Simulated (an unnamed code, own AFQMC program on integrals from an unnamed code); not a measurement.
# The gallium atom (doublet): AFQMC on the coupled-cluster ladder, cc-pVTZ

Aim: compute the gallium atom (doublet) with auxiliary-field quantum Monte Carlo on the same integrals as coupled cluster, and set the energies side by side.

The runs use the unnamed code, Gaussian basis, and an in-house AFQMC program on its integrals; all values are calculated; cc-pVTZ, frozen cores.

Plan: Full CI; PBE (unrestricted); CCSD(T) on UHF; r2SCAN (unrestricted); PBE0 (unrestricted); Full CI; B3LYP (unrestricted); Full CI (quartet); wB97M-V (unrestricted); B2PLYP (unrestricted); Phaseless AFQMC, CISD trial on UHF; Phaseless AFQMC, single-determinant trial on UHF; Free-projection AFQMC, CISD trial on UHF.

**1. The atom**

A free atom, in its lowest state of this spin that the program finds. No spin-orbit coupling is included. The filled d shell of Ga may be among the frozen orbitals whatever the setting's name suggests; the logs give the count.

1 atom, charge 0, spin multiplicity 2.

**2. Full CI**

The input, in.yaml:

```yaml
crystal:
  periodic: [false, false, false]
  atoms:
    - {symbol: Ga, position_ang: [0.000000, 0.000000, 0.000000]}
basis:
  gaussian: {orbitals: cc-pVTZ}
magnetization: {spin_polarized: false, initial_magnetization: 1}
correlation: {method: fci, electrons: outside_noble_gas}
```

The run is started by

```console
> dft run in.yaml --threads 1 --pin off --events-out ev --progress --plain --max-ram 16896MiB --backend cuda --devices 0, --max-vram 18GiB
```

Log:

```text
Functional definition: HF
  name "HF"
  cite "Fock, Z. Phys. 61, 126 (1930) doi:10.1007/BF01340294"
  parent pbe
  exchange = exact_x
  correlation = 0
408 factors; integrals over basis functions are off by at most 3.0e-8 eV
mean field evaluation 1: about -52334.3919 eV, gradient 2.3e0 eV
mean field evaluation 2: about -52334.3919 eV, gradient 2.3e0 eV
mean field evaluation 4: about -52334.5354 eV, gradient 4.3e-1 eV
mean field evaluation 8: about -52334.5358 eV, gradient 1.8e-3 eV
mean field evaluation 16: about -52334.5356 eV, gradient 1.4e-1 eV
mean field evaluation 32: about -52334.5362 eV, gradient 8.1e-2 eV
mean field -52334.53576374 eV, -1923.2587156952 hartree, gradient 1.9e-6 eV, S^2 0.750000; 3 other end points of the search recorded, 0 dependent functions left out
14 core orbitals not correlated: weight in the atoms' cores, before any rotation towards them, 1.000 or more for the frozen orbitals, at most 0.000 for the correlated occupied ones
reference -52334.53576374 eV, -1923.2587156952 hartree; 2, 1 occupied and 27, 28 virtual orbitals, 408 factors
state -52335.91572909 eV, -1923.3094284861 hartree
Total energy: -52335.91572909 eV, -1923.3094284861 hartree
```

Run time: 1.8 s. Hardware: 1 × NVIDIA H100 80GB HBM3 with 1 thread of AMD EPYC 7R13 (Zen 3), shared host.

From the report: 1,499 determinants, symmetry B3u.

**3. PBE (unrestricted)**

The input, in.yaml:

```yaml
crystal:
  periodic: [false, false, false]
  atoms:
    - {symbol: Ga, position_ang: [0.000000, 0.000000, 0.000000]}
basis:
  gaussian: {orbitals: cc-pVTZ}
magnetization: {spin_polarized: true, initial_magnetization: 1}
hamiltonian: {xc: {name: PBE}}
output: {orbitals: {seedname: orbitals}}
```

The run is started by

```console
> dft run in.yaml --threads 1 --pin off --events-out ev --progress --plain --max-ram 5632MiB --backend cpu
```

Log:

```text
Functional definition: PBE
  name "PBE"
  cite "Perdew, Burke & Ernzerhof, Phys. Rev. Lett. 77, 3865 (1996) doi:10.1103/PhysRevLett.77.3865"
  parent pbe
  parameter kappa = 0.804
  parameter beta = 0.06672455060314922
  exchange = pbe_x(kappa = kappa, mu = beta*pi^2/3)
  correlation = pbe_c(beta = beta)
363 factors; their error is unknown
mean field evaluation 1: about -52369.3812 eV, gradient 1.2e1 eV
mean field evaluation 2: about -52369.3316 eV, gradient 1.2e1 eV
mean field evaluation 4: about -52369.6810 eV, gradient 7.1e-2 eV
mean field evaluation 8: about -52369.6750 eV, gradient 3.3e-4 eV
mean field evaluation 16: about -52369.6750 eV, gradient 1.3e-4 eV
mean field -52369.67496488 eV, -1924.5500575188 hartree, gradient 1.3e-5 eV, S^2 0.752312; 1 other end points of the search recorded, 0 dependent functions left out
reference -52369.67499154 eV, -1924.5500584983 hartree; 16, 15 occupied and 27, 28 virtual orbitals, 363 factors
Total energy: -52369.67499154 eV, -1924.5500584983 hartree
```

It took 0.67 s on 1 thread of AMD EPYC 7R13 (Zen 3), shared host.

From the report: ⟨S²⟩ of the determinant 0.752 (pure doublet: 0.75).

**4. CCSD(T) on UHF**

in.yaml, as its differences from that of step 3:

```diff
@@ -7,3 +7,2 @@
 magnetization: {spin_polarized: true, initial_magnetization: 1}
-hamiltonian: {xc: {name: PBE}}
-output: {orbitals: {seedname: orbitals}}
+correlation: {method: ccsd_t, electrons: outside_noble_gas, hamiltonian_folder: ham}
```

The run is started by

```console
> dft run in.yaml --threads 1 --pin off --events-out ev --progress --plain --max-ram 16896MiB --backend cuda --devices 0, --max-vram 18GiB
```

Log:

```text
Functional definition: HF
  name "HF"
  cite "Fock, Z. Phys. 61, 126 (1930) doi:10.1007/BF01340294"
  parent pbe
  exchange = exact_x
  correlation = 0
286 factors; integrals over basis functions are off by at most 8.8e-5 eV
mean field evaluation 1: about -52334.4373 eV, gradient 2.9e0 eV
mean field evaluation 2: about -52334.4373 eV, gradient 2.9e0 eV
mean field evaluation 4: about -52334.6219 eV, gradient 2.4e-1 eV
mean field evaluation 8: about -52334.6221 eV, gradient 3.4e-6 eV
mean field evaluation 16: about -52334.6220 eV, gradient 8.9e-2 eV
mean field evaluation 32: about -52334.6229 eV, gradient 2.5e-1 eV
mean field evaluation 64: about -52334.6221 eV, gradient 6.7e-4 eV
mean field -52334.62207857 eV, -1923.2618877067 hartree, gradient 9.2e-7 eV, S^2 0.762809; 4 other end points of the search recorded, 0 dependent functions left out
14 core orbitals not correlated: weight in the atoms' cores, before any rotation towards them, 1.000 or more for the frozen orbitals, at most 0.000 for the correlated occupied ones
reference -52334.62207857 eV, -1923.2618877067 hartree; 2, 1 occupied and 27, 28 virtual orbitals, 286 factors
second order -0.90827949 eV of doubles, -0.00000000 eV of singles
cycle   1  -1.13313527 eV  change   -2.2e-1 eV  update   5.3e-2
cycle   2  -1.25913790 eV  change   -1.3e-1 eV  update   2.3e-2
cycle   3  -1.26496527 eV  change   -5.8e-3 eV  update   4.3e-3
cycle   4  -1.26655191 eV  change   -1.6e-3 eV  update   8.5e-4
cycle   5  -1.26610944 eV  change    4.4e-4 eV  update   1.3e-4
cycle   6  -1.26625547 eV  change   -1.5e-4 eV  update   3.4e-5
cycle   7  -1.26621461 eV  change    4.1e-5 eV  update   8.6e-6
cycle   8  -1.26622562 eV  change   -1.1e-5 eV  update   2.1e-6
cycle   9  -1.26622437 eV  change    1.2e-6 eV  update   3.8e-7
perturbative correction -0.02327762 eV, -0.0008554369 hartree
Total energy: -52335.91158057 eV, -1923.3092760309 hartree
```

Wall time 1.7 s (1 × NVIDIA H100 80GB HBM3 with 1 thread of AMD EPYC 7R13 (Zen 3), shared host).

From the report: ⟨S²⟩ of the determinant 0.763 (pure doublet: 0.75); correlation -1.2895 eV; T1 0.013; largest double amplitude 0.09.

This run also writes the integrals to the folder ham.

**5. r2SCAN (unrestricted)**

in.yaml, as its differences from that of step 4:

```diff
@@ -7,2 +7,2 @@
 magnetization: {spin_polarized: true, initial_magnetization: 1}
-correlation: {method: ccsd_t, electrons: outside_noble_gas, hamiltonian_folder: ham}
+hamiltonian: {xc: {name: r2SCAN}}
```

The run is started by

```console
> dft run in.yaml --threads 1 --pin off --events-out ev --progress --plain --max-ram 5632MiB --backend cpu
```

Log:

```text
Functional definition: r2SCAN
  name "r2SCAN"
  cite "Furness, Kaplan, Ning, Perdew & Sun, J. Phys. Chem. Lett. 11, 8208 (2020) doi:10.1021/acs.jpclett.0c02405"
  cite "Furness, Kaplan, Ning, Perdew & Sun, J. Phys. Chem. Lett. 11, 9248 (2020) doi:10.1021/acs.jpclett.0c03077"
  parent r2scan
  parameter k0 = 0.174
  parameter k1 = 0.065
  parameter a1 = 4.9479
  exchange = r2scan_x(k0 = k0, k1 = k1, a1 = a1)
  correlation = r2scan_c
363 factors; their error is unknown
mean field evaluation 1: about -52376.9901 eV, gradient 8.1e0 eV
mean field evaluation 2: about -52377.0207 eV, gradient 8.1e0 eV
mean field evaluation 4: about -52377.1715 eV, gradient 8.9e-2 eV
mean field evaluation 8: about -52377.1631 eV, gradient 8.8e-4 eV
mean field evaluation 16: about -52377.1631 eV, gradient 1.1e-4 eV
mean field -52377.16313548 eV, -1924.8252427126 hartree, gradient 1.5e-5 eV, S^2 0.755990; 1 other end points of the search recorded, 0 dependent functions left out
reference -52377.16314745 eV, -1924.8252431523 hartree; 16, 15 occupied and 27, 28 virtual orbitals, 363 factors
Total energy: -52377.16314745 eV, -1924.8252431523 hartree
```

Run time: 1.5 s. Hardware: 1 thread of AMD EPYC 7R13 (Zen 3), shared host.

From the report: ⟨S²⟩ of the determinant 0.756 (pure doublet: 0.75).

**6. PBE0 (unrestricted)**

in.yaml, as its differences from that of step 5:

```diff
@@ -7,2 +7,3 @@
 magnetization: {spin_polarized: true, initial_magnetization: 1}
-hamiltonian: {xc: {name: r2SCAN}}
+hamiltonian: {xc: {name: PBE0}}
+output: {orbitals: {seedname: orbitals}}
```

Launched as before.

Log:

```text
Functional definition: PBE0
  name "PBE0"
  cite "Adamo & Barone, J. Chem. Phys. 110, 6158 (1999) doi:10.1063/1.478522"
  cite "Perdew, Burke & Ernzerhof, Phys. Rev. Lett. 77, 3865 (1996) doi:10.1103/PhysRevLett.77.3865"
  parent pbe
  parameter a = 0.25
  parameter kappa = 0.804
  parameter beta = 0.06672455060314922
  exchange = (1 - a)*pbe_x(kappa = kappa, mu = beta*pi^2/3) + a*exact_x
  correlation = pbe_c(beta = beta)
286 factors; integrals over basis functions are off by at most 8.8e-5 eV
mean field evaluation 1: about -52370.6283 eV, gradient 6.1e0 eV
mean field evaluation 2: about -52370.6684 eV, gradient 5.2e0 eV
mean field evaluation 4: about -52370.7297 eV, gradient 5.0e-2 eV
mean field evaluation 8: about -52370.7291 eV, gradient 1.5e-4 eV
mean field evaluation 16: about -52370.7291 eV, gradient 1.2e-4 eV
mean field -52370.72913718 eV, -1924.5887976362 hartree, gradient 2.8e-5 eV, S^2 0.753750; 1 other end points of the search recorded, 0 dependent functions left out
reference -52370.72915710 eV, -1924.5887983683 hartree; 16, 15 occupied and 27, 28 virtual orbitals, 286 factors
Total energy: -52370.72915710 eV, -1924.5887983683 hartree
```

Run time: 0.79 s. Hardware: 1 thread of AMD EPYC 7R13 (Zen 3), shared host.

From the report: ⟨S²⟩ of the determinant 0.754 (pure doublet: 0.75).

**7. Full CI**

The input, in.yaml:

```yaml
hamiltonian:
  integrals:
    folder: ../ham
correlation: {method: fci}
```

The run is started by

```console
> dft run in.yaml --threads 1 --pin off --events-out ev --progress --plain --max-ram 16896MiB --backend cuda --devices 0, --max-vram 18GiB
```

Log:

```text
Functional definition: HF
  name "HF"
  cite "Fock, Z. Phys. 61, 126 (1930) doi:10.1007/BF01340294"
  parent pbe
  exchange = exact_x
  correlation = 0
reference -52334.62207857 eV, -1923.2618877067 hartree; 2, 1 occupied and 27, 28 virtual orbitals, 286 factors
state -52335.91983865 eV, -1923.3095795097 hartree
Total energy: -52335.91983865 eV, -1923.3095795097 hartree
```

It took 1.4 s on 1 × NVIDIA H100 80GB HBM3 with 1 thread of AMD EPYC 7R13 (Zen 3), shared host.

From the report: 1,499 determinants.

**8. B3LYP (unrestricted)**

The input, in.yaml:

```yaml
crystal:
  periodic: [false, false, false]
  atoms:
    - {symbol: Ga, position_ang: [0.000000, 0.000000, 0.000000]}
basis:
  gaussian: {orbitals: cc-pVTZ}
magnetization: {spin_polarized: true, initial_magnetization: 1}
hamiltonian: {xc: {name: B3LYP}}
```

The run is started by

```console
> dft run in.yaml --threads 1 --pin off --events-out ev --progress --plain --max-ram 5632MiB --backend cpu
```

Log:

```text
Functional definition: B3LYP
  name "B3LYP"
  cite "Stephens, Devlin, Chabalowski & Frisch, J. Phys. Chem. 98, 11623 (1994) doi:10.1021/j100096a001"
  cite "Becke, Phys. Rev. A 38, 3098 (1988) doi:10.1103/PhysRevA.38.3098"
  cite "Lee, Yang & Parr, Phys. Rev. B 37, 785 (1988) doi:10.1103/PhysRevB.37.785"
  cite "Vosko, Wilk & Nusair, Can. J. Phys. 58, 1200 (1980) doi:10.1139/p80-159"
  parameter a0 = 0.2
  parameter ax = 0.72
  parameter ac = 0.81
  exchange = (1 - a0 - ax)*slater_x + ax*b88_x + a0*exact_x
  correlation = (1 - ac)*vwn_rpa_c + ac*lyp_c
286 factors; integrals over basis functions are off by at most 8.8e-5 eV
mean field evaluation 1: about -52378.9877 eV, gradient 7.6e0 eV
mean field evaluation 2: about -52379.0172 eV, gradient 6.9e0 eV
mean field evaluation 4: about -52379.1234 eV, gradient 5.3e-2 eV
mean field evaluation 8: about -52379.1229 eV, gradient 1.9e-4 eV
mean field evaluation 16: about -52379.1229 eV, gradient 1.0e-4 eV
mean field -52379.12286250 eV, -1924.8972613521 hartree, gradient 3.2e-5 eV, S^2 0.752369; 1 other end points of the search recorded, 0 dependent functions left out
reference -52379.12301035 eV, -1924.8972667856 hartree; 16, 15 occupied and 27, 28 virtual orbitals, 286 factors
Total energy: -52379.12301035 eV, -1924.8972667856 hartree
```

Run time: 0.82 s. Hardware: 1 thread of AMD EPYC 7R13 (Zen 3), shared host.

From the report: ⟨S²⟩ of the determinant 0.752 (pure doublet: 0.75).

**9. Full CI (quartet)**

The input, in.yaml:

```yaml
crystal:
  periodic: [false, false, false]
  atoms:
    - {symbol: Ga, position_ang: [0.000000, 0.000000, 0.000000]}
basis:
  gaussian: {orbitals: cc-pVTZ}
magnetization: {spin_polarized: false, initial_magnetization: 3}
correlation: {method: fci, electrons: outside_noble_gas}
```

The run is started by

```console
> dft run in.yaml --threads 1 --pin off --events-out ev --progress --plain --max-ram 16896MiB --backend cuda --devices 0, --max-vram 18GiB
```

Log:

```text
Functional definition: HF
  name "HF"
  cite "Fock, Z. Phys. 61, 126 (1930) doi:10.1007/BF01340294"
  parent pbe
  exchange = exact_x
  correlation = 0
408 factors; integrals over basis functions are off by at most 3.0e-8 eV
mean field evaluation 1: about -52330.4200 eV, gradient 8.0e0 eV
mean field evaluation 2: about -52330.4200 eV, gradient 8.0e0 eV
mean field evaluation 4: about -52331.4967 eV, gradient 8.2e-1 eV
mean field evaluation 8: about -52331.5013 eV, gradient 1.6e-1 eV
mean field evaluation 16: about -52330.7635 eV, gradient 5.7e0 eV
mean field evaluation 32: about -52331.4960 eV, gradient 1.1e0 eV
mean field -52331.50138580 eV, -1923.1472043626 hartree, gradient 1.2e-6 eV, S^2 3.750000; 3 other end points of the search recorded, 0 dependent functions left out
mean field evaluation 64: about -52331.5427 eV, gradient 1.5e-1 eV
14 core orbitals not correlated: weight in the atoms' cores, before any rotation towards them, 1.000 or more for the frozen orbitals, at most 0.000 for the correlated occupied ones
reference -52331.50138580 eV, -1923.1472043626 hartree; 3, 0 occupied and 26, 29 virtual orbitals, 408 factors
state -52331.82952570 eV, -1923.1592632815 hartree
Total energy: -52331.82952570 eV, -1923.1592632815 hartree
```

Wall time 1.7 s (1 × NVIDIA H100 80GB HBM3 with 1 thread of AMD EPYC 7R13 (Zen 3), shared host).

From the report: 464 determinants, symmetry B2g.

**10. wB97M-V (unrestricted)**

The input, in.yaml:

```yaml
crystal:
  periodic: [false, false, false]
  atoms:
    - {symbol: Ga, position_ang: [0.000000, 0.000000, 0.000000]}
basis:
  gaussian: {orbitals: cc-pVTZ}
magnetization: {spin_polarized: true, initial_magnetization: 1}
hamiltonian: {xc: {name: wB97M-V}}
output: {orbitals: {seedname: orbitals}}
```

The run is started by

```console
> dft run in.yaml --threads 1 --pin off --events-out ev --progress --plain --max-ram 5632MiB --backend cpu
```

Log:

```text
Functional definition: wB97M-V
  name "wB97M-V"
  cite "Mardirossian & Head-Gordon, J. Chem. Phys. 144, 214110 (2016) doi:10.1063/1.4952647"
  cite "Becke, J. Chem. Phys. 107, 8554 (1997) doi:10.1063/1.475007"
  cite "Vydrov & Van Voorhis, J. Chem. Phys. 133, 244103 (2010) doi:10.1063/1.3521275"
  # Of w^i u^j: cxij and so on, Table III.
  parameter omega = 0.3/bohr
  parameter cx = 0.15
  parameter cx01 = 1.007
  parameter cx10 = 0.259
  parameter css00 = 0.443
  parameter css04 = -1.437
  parameter css10 = -4.535
  parameter css20 = -3.390
  parameter css43 = 4.278
  parameter cos00 = 1.000
  parameter cos10 = 1.358
  parameter cos20 = 2.924
  parameter cos21 = -8.812
  parameter cos60 = -1.390
  parameter cos61 = 9.142
  parameter b = 6.0
  parameter c = 0.01
  gx(w, u) = 1 - cx + cx01*u + cx10*w
  gss(w, u) = css00 + css04*u^4 + css10*w + css20*w^2 + css43*w^4*u^3
  gos(w, u) = cos00 + cos10*w + (cos20 + cos21*u)*w^2 + (cos60 + cos61*u)*w^6
  exchange = spin_sum(e_x_unif_sr(omega)*gx(b97_w, b97_u_x)) + cx*exact_x_sr(omega) + exact_x_lr(omega)
  correlation = spin_sum(e_c_pw_mod_same_spin*gss(b97_w, b97_u_same))
      + integral(e_c_pw_mod_opposite_spin*gos(b97_w_opposite, b97_u_opposite)) + vv10(b, c)
286 factors; integrals over basis functions are off by at most 8.8e-5 eV
82 factors; integrals over basis functions are off by at most 5.5e-5 eV
mean field evaluation 1: about -52374.7613 eV, gradient 5.6e0 eV
mean field evaluation 2: about -52374.8401 eV, gradient 4.0e0 eV
mean field evaluation 4: about -52374.8807 eV, gradient 4.8e-2 eV
mean field evaluation 8: about -52374.8802 eV, gradient 1.1e-3 eV
mean field -52374.88019499 eV, -1924.7413461971 hartree, gradient 2.2e-5 eV, S^2 0.752478; 0 other end points of the search recorded, 0 dependent functions left out
reference -52374.88022116 eV, -1924.7413471587 hartree; 16, 15 occupied and 27, 28 virtual orbitals, 286 factors
Total energy: -52374.88022116 eV, -1924.7413471587 hartree
```

Wall time 1.5 s (1 thread of AMD EPYC 7R13 (Zen 3), shared host).

From the report: ⟨S²⟩ of the determinant 0.752 (pure doublet: 0.75).

**11. B2PLYP (unrestricted)**

The input, in.yaml:

```yaml
crystal:
  periodic: [false, false, false]
  atoms:
    - {symbol: Ga, position_ang: [0.000000, 0.000000, 0.000000]}
basis:
  gaussian: {orbitals: cc-pVTZ}
magnetization: {spin_polarized: true, initial_magnetization: 1}
hamiltonian: {xc: {name: B2PLYP}}
correlation: {electrons: outside_noble_gas}
```

Same command.

Log:

```text
Functional definition: B2PLYP
  name "B2PLYP"
  cite "Grimme, J. Chem. Phys. 124, 034108 (2006) doi:10.1063/1.2148954"
  cite "Becke, Phys. Rev. A 38, 3098 (1988) doi:10.1103/PhysRevA.38.3098"
  cite "Lee, Yang & Parr, Phys. Rev. B 37, 785 (1988) doi:10.1103/PhysRevB.37.785"
  parameter a = 0.53
  parameter c = 0.27
  exchange = (1 - a)*b88_x + a*exact_x
  correlation = (1 - c)*lyp_c + c*(mp2_os + mp2_ss)
286 factors; integrals over basis functions are off by at most 8.8e-5 eV
mean field evaluation 1: about -52366.0710 eV, gradient 3.6e0 eV
mean field evaluation 2: about -52366.0709 eV, gradient 3.6e0 eV
mean field evaluation 4: about -52366.1459 eV, gradient 3.9e-1 eV
mean field evaluation 8: about -52366.1480 eV, gradient 6.6e-4 eV
mean field -52366.14803241 eV, -1924.4204451412 hartree, gradient 5.1e-6 eV, S^2 0.755108; 0 other end points of the search recorded, 0 dependent functions left out
14 core orbitals not correlated: weight in the atoms' cores, before any rotation towards them, 1.000 or more for the frozen orbitals, at most 0.000 for the correlated occupied ones
reference -52366.14812496 eV, -1924.4204485421 hartree; 2, 1 occupied and 27, 28 virtual orbitals, 286 factors
second order -1.18404575 eV of doubles, -0.00000000 eV of singles
Total energy: -52366.46781731 eV, -1924.4321970193 hartree
```

Run time: 0.51 s. Hardware: 1 thread of AMD EPYC 7R13 (Zen 3), shared host.

From the report: ⟨S²⟩ of the determinant 0.755 (pure doublet: 0.75).

(Part 1 of 2 ends here.)
